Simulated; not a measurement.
# La4HfO: one candidate of a structure search, part 2 of 3

Aim: relax a trial structure of La4HfO and see where it ends.

DFT PBE, scalar-relativistic, plane waves, PAW. Earlier steps stand in the parts before.

**3. A loose first relaxation**

File input.yaml:

```yaml
crystal:
  lattice:
    - [0.0, 4.14003128, 4.14003128]
    - [4.14003128, 0.0, 4.14003128]
    - [4.14003128, 4.14003128, 0.0]
  atoms:
    - { symbol: La, position: [0.625318, 0.625318, 0.625318] }
    - { symbol: La, position: [0.625318, 0.625318, 0.124046] }
    - { symbol: La, position: [0.625318, 0.124046, 0.625318] }
    - { symbol: La, position: [0.124046, 0.625318, 0.625318] }
    - { symbol: Hf, position: [0.25, 0.25, 0.25] }
    - { symbol: O, position: [0.0, 0.0, 0.0] }
basis:
  ecutwfc: 420
kpoints:
  mp_grid: { grid: [4, 4, 4] }
hamiltonian:
  xc: pbe
scf:
  occupations: { method: gaussian, width: 0.1 }
  lower_state_search: "off"
output:
  forces: true
  stress: true
  eigenvalues: true
relax:
  adjacent_minimum: "off"
  f_tol: 0.04
  max_steps: 70
  cell: { stress_tol: 0.4 }
```

The run is started by

```bash
dft run input.yaml --threads 1 --pin off --max-ram 2560MiB --backend cpu --events-out ev --progress --plain --runs-dir out
```

What it wrote:

```text
Warning: RAYON_NUM_THREADS=1 ignored (pool sized by the plan → 1); use --threads N
Engine: dft, x86_64-unknown-linux-gnu
Pseudopotentials: kind: paw
Pseudopotential: La, paw, valence charge 11, recommended cutoff 420 eV (normal), La.paw
Pseudopotential: Hf, paw, valence charge 26, recommended cutoff 420 eV (normal), Hf.paw
Pseudopotential: O, paw, valence charge 6, recommended cutoff 420 eV (normal), O.paw
Functional definition: PBE
  parameter kappa = 0.804
  parameter beta = 0.06672455060314922
  exchange = pbe_x(kappa = kappa, mu = beta*pi^2/3)
  correlation = pbe_c(beta = beta)
Crystal: 6 atoms, lattice volume = 141.919 Å³
Basis set: ecut = 420 eV, 2733 PW (Γ), exchange–correlation on 80×80×80 points (8 copies of the dense FFT grid, shifted against one another)
Bands: 46, of which v1, the nominal top of the filled ones, is band 38 counted from 1 (37 counted from 0)
Symmetry: 24 space group operations
Space group: F-43m (ITA 216), of the structure as read, at distance tolerance 5.2e-5 Å
k-points: 8 of 64 (time reversal used)
Non-local potential: La, projectors of the file, l = 0: 3, l = 1: 2, l = 2: 2, l = 3: 3
Non-local potential: Hf, projectors of the file, l = 0: 3, l = 1: 2, l = 2: 2, l = 3: 3
Non-local potential: O, projectors of the file, l = 0: 2, l = 1: 2, l = 2: 1
PAW form: soft (Blöchl's): semilocal exchange-correlation on the pseudo side does not see the compensation charge
PAW one-centre angular grid: La, 590 points (default); XC on 64 Gauss nodes
PAW one-centre angular grid: Hf, 590 points (default); XC on 64 Gauss nodes
PAW one-centre angular grid: O, 110 points (default); XC on 64 Gauss nodes
Initial density: superposition of atomic densities (neutral atoms: chi_scale 0, normalization atom), corrected by the library's trained network
Initial wavefunctions: pseudopotential atomic-orbital guess
Functional: x = pbe(κ = 0.804, μ = 0.2195149727645171), c = pbe(β = 0.06672455060314922)
SCF iter   1: F=—  HF=-41281.108496 eV  |F-HF|=—  |Δ(HF+E_count)|=         —  Δρ=1.31e-2  dr2=4.18e-1  ethr=1.77e-3  ⟨swp⟩=5.6  Hψ=1469  notcnv=0
preconditioner: auto → Resta (q_TF=auto, 2.459 Å⁻¹)  ε∞=5.6  [insulator: Δε(μ)=0.109 eV  Ē_g=11.227 eV  σ=0.100 eV  W_gap=0.53  n_scr=26 (ndim 8)  ℏωp=24.1 eV  f_vac=0.000  D(μ)=9.14/eV (n_scr^D=112)  ε∞_Penn≈5.6]
SCF iter   2: F=—  HF=-41281.070014 eV  |F-HF|=—  |Δ(HF+E_count)|=   3.85e-2  Δρ=4.76e-3  dr2=4.78e-2  ethr=5.50e-4  ⟨swp⟩=2.0  Hψ=661  notcnv=0  defer=6
preconditioner: auto → Kerker (q_TF=auto, 2.459 Å⁻¹)  [metal: Δε(μ)=0.010 eV  Ē_g=11.237 eV  σ=0.100 eV  W_gap=0.05  n_scr=26 (ndim 8)  ℏωp=24.1 eV  f_vac=0.000  D(μ)=8.42/eV (n_scr^D=64)]
SCF iter   3: F=—  HF=-41281.065206 eV  |F-HF|=—  |Δ(HF+E_count)|=   4.81e-3  Δρ=1.83e-3  dr2=6.63e-3  ethr=6.29e-5  ⟨swp⟩=1.8  Hψ=506  notcnv=0  defer=6
SCF iter   4: F=—  HF=-41281.065035 eV  |F-HF|=—  |Δ(HF+E_count)|=   1.71e-4  Δρ=4.95e-4  dr2=4.86e-4  ethr=8.72e-6  ⟨swp⟩=2.0  Hψ=523  notcnv=0  defer=6
SCF iter   5: F=—  HF=-41281.064997 eV  |F-HF|=—  |Δ(HF+E_count)|=   3.82e-5  Δρ=2.54e-4  dr2=1.03e-4  ethr=6.40e-7  ⟨swp⟩=2.0  Hψ=667  notcnv=0  defer=6
SCF iter   6: F=—  HF=-41281.064961 eV  |F-HF|=—  |Δ(HF+E_count)|=   3.58e-5  Δρ=9.02e-5  dr2=1.69e-5  ethr=1.36e-7  ⟨swp⟩=2.0  Hψ=663  notcnv=0  defer=6
SCF iter   7: F=—  HF=-41281.065009 eV  |F-HF|=—  |Δ(HF+E_count)|=   4.76e-5  Δρ=2.10e-5  dr2=7.00e-7  ethr=2.22e-8  ⟨swp⟩=2.0  Hψ=545  notcnv=0  defer=7
SCF iter   8: F=-41281.065009 eV  HF=-41281.065009 eV  |F-HF|=1.19e-9  |Δ(HF+E_count)|=   2.74e-8  Δρ=4.22e-6  dr2=2.92e-8  ethr=1.32e-10  ⟨swp⟩=12.1  Hψ=1926  notcnv=0
SCF 1 converged in 8 iterations: F = -41281.065009 eV  dr2 = 2.92e-8
relax step   1: F+E_penalty+E_count = -41281.06500894 eV  Δ(F+E_penalty+E_count) = +0.000e0 eV  max|allowed force component| = 1.249e-1 eV/Å  Δτ_max = 0.0000 Å  P = +12.644 GPa  Ω = 141.919 Å³  (8 SCF iters, dr2 threshold 1.00e-7 eV, accepted)
Crystal: 6 atoms, lattice volume = 163.703 Å³
Basis set: ecut = 420 eV, 3143 PW (Γ), exchange–correlation on 80×80×80 points (8 copies of the dense FFT grid, shifted against one another)
Initial density: handed on by an earlier stage of this run
Initial wavefunctions: those handed on with the density
SCF iter   1: F=—  HF=-41283.119990 eV  |F-HF|=—  |Δ(HF+E_count)|=         —  Δρ=4.48e-2  dr2=7.34e0  ethr=3.10e-3  ⟨swp⟩=11.5  Hψ=1929  notcnv=0
preconditioner: auto → Resta (q_TF=auto, 2.401 Å⁻¹)  ε∞=4.9  [insulator: Δε(μ)=0.107 eV  Ē_g=11.408 eV  σ=0.100 eV  W_gap=0.55  n_scr=50 (ndim 8)  ℏωp=22.5 eV  f_vac=0.000  D(μ)=5.04/eV (n_scr^D=26)  ε∞_Penn≈4.9]
SCF iter   2: F=—  HF=-41282.162809 eV  |F-HF|=—  |Δ(HF+E_count)|=   9.57e-1  Δρ=9.78e-3  dr2=2.41e-1  ethr=3.10e-3  ⟨swp⟩=3.8  Hψ=715  notcnv=0  defer=9
preconditioner: auto → Kerker (q_TF=auto, 2.401 Å⁻¹)  [metal: Δε(μ)=0.060 eV  Ē_g=11.255 eV  σ=0.100 eV  W_gap=0.30  n_scr=50 (ndim 8)  ℏωp=22.5 eV  f_vac=0.000  D(μ)=8.81/eV (n_scr^D=64)]
SCF iter   3: F=—  HF=-41282.114009 eV  |F-HF|=—  |Δ(HF+E_count)|=   4.88e-2  Δρ=5.58e-3  dr2=1.02e-1  ethr=3.18e-4  ⟨swp⟩=3.1  Hψ=629  notcnv=0  defer=7
SCF iter   4: F=—  HF=-41282.086224 eV  |F-HF|=—  |Δ(HF+E_count)|=   2.78e-2  Δρ=1.92e-3  dr2=9.51e-3  ethr=1.34e-4  ⟨swp⟩=2.9  Hψ=656  notcnv=0  defer=7
SCF iter   5: F=—  HF=-41282.084475 eV  |F-HF|=—  |Δ(HF+E_count)|=   1.75e-3  Δρ=9.89e-4  dr2=2.59e-3  ethr=1.25e-5  ⟨swp⟩=2.0  Hψ=665  notcnv=0  defer=7
SCF iter   6: F=—  HF=-41282.083949 eV  |F-HF|=—  |Δ(HF+E_count)|=   5.26e-4  Δρ=3.27e-4  dr2=1.89e-4  ethr=3.40e-6  ⟨swp⟩=2.0  Hψ=583  notcnv=0  defer=7
SCF iter   7: F=—  HF=-41282.084032 eV  |F-HF|=—  |Δ(HF+E_count)|=   8.30e-5  Δρ=1.25e-4  dr2=3.36e-5  ethr=2.49e-7  ⟨swp⟩=2.1  Hψ=615  notcnv=0  defer=7
SCF iter   8: F=—  HF=-41282.084036 eV  |F-HF|=—  |Δ(HF+E_count)|=   3.87e-6  Δρ=1.74e-5  dr2=7.12e-7  ethr=4.42e-8  ⟨swp⟩=2.0  Hψ=592  notcnv=0  defer=7
SCF iter   9: F=-41282.084036 eV  HF=-41282.084036 eV  |F-HF|=4.50e-9  |Δ(HF+E_count)|=   1.74e-7  Δρ=6.15e-6  dr2=4.93e-8  ethr=7.89e-10  ⟨swp⟩=16.4  Hψ=2453  notcnv=0
SCF 2 converged in 9 iterations: F = -41282.084036 eV  dr2 = 4.93e-8
relax step   2: F+E_penalty+E_count = -41282.08403575 eV  Δ(F+E_penalty+E_count) = -1.019e0 eV  max|allowed force component| = 5.559e-2 eV/Å  Δτ_max = 0.0165 Å  P = +3.456 GPa  Ω = 163.703 Å³  energy of the carried Pulay correction = -1.240e-2 eV  (9 SCF iters, dr2 threshold 6.00e-7 eV, accepted)
Crystal: 6 atoms, lattice volume = 173.685 Å³
Basis set: ecut = 420 eV, 3479 PW (Γ), exchange–correlation on 80×80×80 points (8 copies of the dense FFT grid, shifted against one another)
iter 1 solved again at ethr=2.12e-3 eV; its pass at ethr=3.10e-3 eV (dr2=1.61e0 eV) is discarded
SCF iter   1: F=—  HF=-41282.391496 eV  |F-HF|=—  |Δ(HF+E_count)|=         —  Δρ=2.08e-2  dr2=1.63e0  ethr=2.12e-3  ⟨swp⟩=1.0  Hψ=2084  notcnv=0
preconditioner: auto → Kerker (q_TF=auto, 2.377 Å⁻¹)  [metal: Δε(μ)=0.034 eV  Ē_g=11.227 eV  σ=0.100 eV  W_gap=0.18  n_scr=50 (ndim 8)  ℏωp=21.8 eV  f_vac=0.000  D(μ)=7.99/eV (n_scr^D=64)]
SCF iter   2: F=—  HF=-41282.243075 eV  |F-HF|=—  |Δ(HF+E_count)|=   1.48e-1  Δρ=5.12e-3  dr2=1.83e-1  ethr=2.12e-3  ⟨swp⟩=2.6  Hψ=487  notcnv=0
SCF iter   3: F=—  HF=-41282.218935 eV  |F-HF|=—  |Δ(HF+E_count)|=   2.41e-2  Δρ=2.31e-3  dr2=2.54e-2  ethr=2.41e-4  ⟨swp⟩=2.0  Hψ=627  notcnv=0  defer=1
SCF iter   4: F=—  HF=-41282.213309 eV  |F-HF|=—  |Δ(HF+E_count)|=   5.63e-3  Δρ=1.57e-3  dr2=9.68e-3  ethr=3.34e-5  ⟨swp⟩=2.0  Hψ=665  notcnv=0  defer=3
SCF iter   5: F=—  HF=-41282.210805 eV  |F-HF|=—  |Δ(HF+E_count)|=   2.50e-3  Δρ=6.64e-4  dr2=1.79e-3  ethr=1.27e-5  ⟨swp⟩=2.0  Hψ=540  notcnv=0  defer=1
SCF iter   6: F=—  HF=-41282.210654 eV  |F-HF|=—  |Δ(HF+E_count)|=   1.50e-4  Δρ=3.28e-4  dr2=2.72e-4  ethr=2.35e-6  ⟨swp⟩=2.0  Hψ=667  notcnv=0  defer=1
SCF iter   7: F=—  HF=-41282.210586 eV  |F-HF|=—  |Δ(HF+E_count)|=   6.85e-5  Δρ=7.32e-5  dr2=2.04e-5  ethr=3.58e-7  ⟨swp⟩=2.0  Hψ=641  notcnv=0  defer=3
SCF iter   8: F=-41282.210586 eV  HF=-41282.210586 eV  |F-HF|=5.14e-8  |Δ(HF+E_count)|=   3.78e-7  Δρ=1.30e-5  dr2=3.48e-7  ethr=7.89e-10  ⟨swp⟩=13.2  Hψ=2457  notcnv=0
SCF 3 converged in 8 iterations: F = -41282.210586 eV  dr2 = 3.48e-7
relax step   3: F+E_penalty+E_count = -41282.21058568 eV  Δ(F+E_penalty+E_count) = -1.265e-1 eV  max|allowed force component| = 1.720e-2 eV/Å  Δτ_max = 0.0042 Å  P = +0.853 GPa  Ω = 173.685 Å³  energy of the carried Pulay correction = -1.751e-2 eV  (8 SCF iters, dr2 threshold 6.00e-7 eV, accepted)
[... 12 lines left out ...]
relax step   4: F+E_penalty+E_count = -41282.21910957 eV  Δ(F+E_penalty+E_count) = -8.524e-3 eV  max|allowed force component| = 9.523e-4 eV/Å  Δτ_max = 0.0019 Å  P = +0.075 GPa  Ω = 177.226 Å³  energy of the carried Pulay correction = -1.925e-2 eV  (7 SCF iters, dr2 threshold 6.00e-7 eV, accepted)
[... 12 lines left out ...]
relax step   5: F+E_penalty+E_count = -41282.27852900 eV  Δ(F+E_penalty+E_count) = -5.942e-2 eV  max|allowed force component| = 5.316e-4 eV/Å  Δτ_max = 0.0000 Å  P = +0.545 GPa  Ω = 177.226 Å³  stress off target by 5.45e-1 GPa  SCF on the basis re-selected at this cell (its energy is not comparable with the rows above)  (7 SCF iters)
[... 14 lines left out ...]
relax step   6: F+E_penalty+E_count = -41282.28223713 eV  Δ(F+E_penalty+E_count) = -3.708e-3 eV  max|allowed force component| = 4.797e-3 eV/Å  Δτ_max = 0.0002 Å  P = +0.084 GPa  Ω = 179.775 Å³  energy of the carried Pulay correction = -1.257e-3 eV  (7 SCF iters, dr2 threshold 6.00e-7 eV, accepted)
iter 1 solved again at ethr=2.03e-6 eV; its pass at ethr=3.10e-3 eV (dr2=1.54e-3 eV) is discarded
SCF iter   1: F=—  HF=-41282.283415 eV  |F-HF|=—  |Δ(HF+E_count)|=         —  Δρ=5.33e-5  dr2=1.15e-6  ethr=2.03e-6  ⟨swp⟩=3.4  Hψ=2431  notcnv=0
eigensolver tolerance schedule: the retry pair's looser diagonalisation over-reported the residual by 1336.84 of it (diagonalisation noise at 6.93 of the residual, at the tolerance the schedule requests for it); recorded, not acted on — ethr = c·dr2/N_el stays at c = 1.0e-1
preconditioner: auto → Kerker (q_TF=auto, 2.364 Å⁻¹)  [metal: Δε(μ)=0.039 eV  Ē_g=11.240 eV  σ=0.100 eV  W_gap=0.22  n_scr=50 (ndim 8)  ℏωp=21.5 eV  f_vac=0.000  D(μ)=10.93/eV (n_scr^D=112)]
SCF iter   2: F=—  HF=-41282.283506 eV  |F-HF|=—  |Δ(HF+E_count)|=   9.10e-5  Δρ=2.44e-5  dr2=1.76e-7  ethr=1.51e-9  ⟨swp⟩=2.9  Hψ=780  notcnv=0
SCF iter   3: F=—  HF=-41282.283509 eV  |F-HF|=—  |Δ(HF+E_count)|=   2.96e-6  Δρ=1.11e-5  dr2=6.33e-8  ethr=2.31e-10  ⟨swp⟩=2.0  Hψ=610  notcnv=0
SCF iter   4: F=—  HF=-41282.283510 eV  |F-HF|=—  |Δ(HF+E_count)|=   6.32e-7  Δρ=3.45e-6  dr2=1.29e-8  ethr=8.33e-11  ⟨swp⟩=2.0  Hψ=527  notcnv=0
iter 5 did not close the SCF: its close was put off for the readings that it lacked (scf_convergence_deferred on its scf_iter line)
SCF iter   5: F=-41282.283510 eV  HF=-41282.283510 eV  |F-HF|=2.76e-10  |Δ(HF+E_count)|=   3.72e-8  Δρ=8.64e-7  dr2=2.89e-9  ethr=1.70e-11  ⟨swp⟩=2.0  Hψ=670  notcnv=0
SCF iter   6: F=-41282.283510 eV  HF=-41282.283510 eV  |F-HF|=1.60e-10  |Δ(HF+E_count)|=  4.58e-10  Δρ=2.39e-7  dr2=2.85e-10  ethr=3.80e-12  ⟨swp⟩=4.4  Hψ=1358  notcnv=0
SCF 7 converged in 6 iterations: F = -41282.283510 eV  dr2 = 2.85e-10
relax step   7: F+E_penalty+E_count = -41282.28350985 eV  Δ(F+E_penalty+E_count) = -1.273e-3 eV  max|allowed force component| = 4.741e-3 eV/Å  Δτ_max = 0.0000 Å  P = +0.084 GPa  Ω = 179.775 Å³  stress off target by 8.43e-2 GPa  SCF on the basis re-selected at this cell (its energy is not comparable with the rows above)  (6 SCF iters)
basis re-selected at this cell: Δ(F+E_penalty+E_count) = -1.273e-3 eV, ΔP = +0.000 GPa vs the last step (what re-selecting the basis moved, of the pressure what is left beyond the Pulay correction that the steps carried, after the strain that the cell walked since its last selection, with what the two solves' SCF thresholds leave and, on support functions, any second-order correction that the steps lacked; it is no measure of the basis error at this ecutwfc). This SCF's stress stands 8.43e-2 GPa from its target on what of the cell is left free (relax.cell.stress_tol is 4.00e-1 GPa) and its largest allowed force component is 4.74e-3 eV/Å (relax.f_tol is 4.00e-2 eV/Å): within both
SCF converged after 6 iterations
Free energy (F): -41282.283510 eV
Harris-Foulkes:  -41282.283510 eV  (|F-HF|=1.60e-10)
Internal energy: -41282.228857 eV  (E = F + TS)
E sigma→0 (E₀):  -41282.256183 eV
Entropy (-TS):   -0.054653 eV (-9.109 meV/atom)
Fermi energy:    11.406094 eV
--- Per-component energies (eV) ---
  E_band       = -332.029045
  E_kinetic    = 1375.562331
  E_local      = -8899.077237  (includes V_loc(G=0)·N_el)
  E_nonlocal   = -814.566476
  E_hartree    = 3909.454790
  E_xc         = -931.717351
  E_vxc        = -951.518140  (∫ρ·V_xc dr)
  E_paw        = -28748.657849  (= ΣΔE_a)
  E_vpaw       = 1138.658342  (= ΣTr[D̂ρ^β])
  E_aug_tail   = 0.002250  (compensation charges beyond the density's cutoff)
  E_ewald      = -7173.229315
  E_smearing   = -0.054653  (= −TS)
  E_closure    = 0.000000  (closes the sum)
  Σ components = -41282.283510   (vs F -41282.283510, Δ=0.00e0)
--- Forces (eV/Å), atoms counted from 1 ---
  atom   1  La    -0.00474137    -0.00474137    -0.00474137
  atom   2  La     0.00474137     0.00474137    -0.00474137
  atom   3  La     0.00474137    -0.00474137     0.00474137
  atom   4  La    -0.00474137     0.00474137     0.00474137
  atom   5  Hf    -0.00000000     0.00000000    -0.00000000
  atom   6  O      0.00000000     0.00000000    -0.00000000
  max |Σ_I F_I| component: 2.80e-17 eV/Å
--- Stress (GPa, compression-positive) ---
        0.084305      -0.000000      -0.000000
       -0.000000       0.084305       0.000000
       -0.000000      -0.000000       0.084305
  P = ⅓ Tr σ = 0.0843 GPa (0.843 kbar)
--- Band table (eV; the first three rows and the last of 8) ---
  k-point 0: bands = ["-51.3372", "-21.6051", "-20.8444", "-20.8444", "-20.8444", "-19.9223", "-19.9223", "-19.9223", "-7.5740", "-5.9548", "-5.9548", "-5.9548", "-5.3826", "-5.3826", "-4.3032", "-3.8871", "-3.8871", "-3.8871", "-3.4580", "-3.4580", "-3.4580", "-1.3283", "-1.3194", "-1.3194", "-1.3194", "-1.3122", "-1.3122", "-1.3122", "7.9147", "8.8132", "9.2226", "9.2226", "9.2226", "10.0878", "10.0878", "10.0878", "11.1498", "11.1498", "11.5363", "11.5363", "11.5363", "12.4582", "12.4582", "12.6853", "12.8134", "12.8134"]
  k-point 1: bands = ["-51.3372", "-21.5335", "-20.9340", "-20.8453", "-20.8453", "-19.9223", "-19.9223", "-19.9208", "-7.2873", "-5.8548", "-5.8215", "-5.8215", "-5.2858", "-5.2858", "-4.3186", "-4.1566", "-4.1566", "-4.0465", "-3.8861", "-3.5126", "-3.5126", "-1.3283", "-1.3195", "-1.3195", "-1.3195", "-1.3122", "-1.3120", "-1.3120", "8.0700", "9.2028", "9.4339", "9.4339", "9.8982", "10.1701", "10.4130", "10.4130", "11.2343", "11.2343", "11.2855", "11.6174", "11.6174", "12.2032", "12.3755", "12.3755", "12.8043", "12.8043"]
  k-point 2: bands = ["-51.3372", "-21.4315", "-21.0538", "-20.8462", "-20.8462", "-19.9224", "-19.9224", "-19.9194", "-6.9627", "-5.7102", "-5.7102", "-5.2709", "-5.2078", "-4.8767", "-4.8767", "-4.7438", "-4.7438", "-4.2658", "-3.8852", "-3.5369", "-3.5369", "-1.3283", "-1.3196", "-1.3196", "-1.3196", "-1.3121", "-1.3118", "-1.3118", "8.3699", "9.4651", "9.6759", "9.6759", "9.8341", "10.7588", "10.7588", "10.7928", "11.1043", "11.1043", "11.2551", "11.7459", "11.7459", "12.4569", "12.5975", "12.5975", "12.8258", "12.8258"]
  k-point 7: bands = ["-51.3372", "-21.2531", "-21.2417", "-20.8491", "-20.8479", "-19.9215", "-19.9210", "-19.9196", "-6.2447", "-6.2233", "-5.4827", "-5.4785", "-4.9719", "-4.9443", "-4.8948", "-4.8939", "-4.2608", "-4.2530", "-4.2489", "-3.8524", "-3.8474", "-1.3283", "-1.3198", "-1.3197", "-1.3193", "-1.3120", "-1.3118", "-1.3117", "8.8615", "9.4016", "9.6600", "9.9353", "10.6586", "10.7508", "10.7987", "11.0738", "11.2141", "11.2161", "11.4906", "11.5823", "11.8186", "12.0912", "12.3793", "12.6022", "12.6724", "12.7214"]
--- Relaxed structure (5 steps of the walk, 5 accepted, 2 SCFs on fresh bases) ---
  F+E_penalty+E_count = -41282.28350985 eV   max|allowed force component| = 4.741e-3 eV/Å   (the final SCF, on the basis selected at the relaxed cell)
  cell:  # Å, volume = 179.7750 Å³
    - [-6.783214018792255e-34, 4.479536981321336, 4.479536981321336]
    - [4.479536981321336, -1.595488367800431e-33, 4.479536981321336]
    - [4.479536981321336, 4.479536981321336, 2.3438711351319713e-33]
  atoms:
    - { symbol: La, position: [0.6245834675504138, 0.6245834675504138, 0.6245834675504138] }
    - { symbol: La, position: [0.6245834675504138, 0.6245834675504138, 0.12624959734875874] }
    - { symbol: La, position: [0.6245834675504138, 0.12624959734875874, 0.6245834675504137] }
    - { symbol: La, position: [0.12624959734875874, 0.6245834675504138, 0.6245834675504137] }
    - { symbol: Hf, position: [0.25, 0.25, 0.25] }
    - { symbol: O, position: [-1.3148689078715507e-19, -1.5822073995134473e-20, 8.729420135247076e-21] }
```

Run time: 22 s. Hardware: 1 thread of AMD EPYC 9R45 (Zen 5), shared host; peak memory 0.48 GiB.

Step by step:

```csv
step,E - E(step 1) (eV/cell),largest force component (eV/Å),pressure (GPa),volume (Å³)
1,0.0000,0.1249,12.64,141.92
2,-1.0190,0.0556,3.46,163.70
3,-1.1456,0.0172,0.85,173.69
4,-1.1541,0.0010,0.07,177.23
5,-1.2135,0.0005,0.54,177.23
6,-1.2172,0.0048,0.08,179.78
7,-1.2185,0.0047,0.08,179.78
```

Step 1 is the start. Steps 5, 7 each repeat the geometry before them on a plane-wave basis chosen anew, so the energy can jump there without any move.

Lengths and angles in the start's conventional setting:

|  | before | after | change |
| --- | --- | --- | --- |
| a (Å) | 8.280 | 8.959 | +8.2 % |
| b (Å) | 8.280 | 8.959 | +8.2 % |
| c (Å) | 8.280 | 8.959 | +8.2 % |
| volume (Å³/atom) | 23.65 | 29.96 | +26.7 % |
| shortest distance (Å) | 2.920 | 3.157 | +8.1 % |
| space group (0.01 Å) | F-43m | F-43m | same |

Forces and stress were held to the start's 24 operations: a distortion of lower symmetry was not tested.

(Continued in part 3 of 3.)
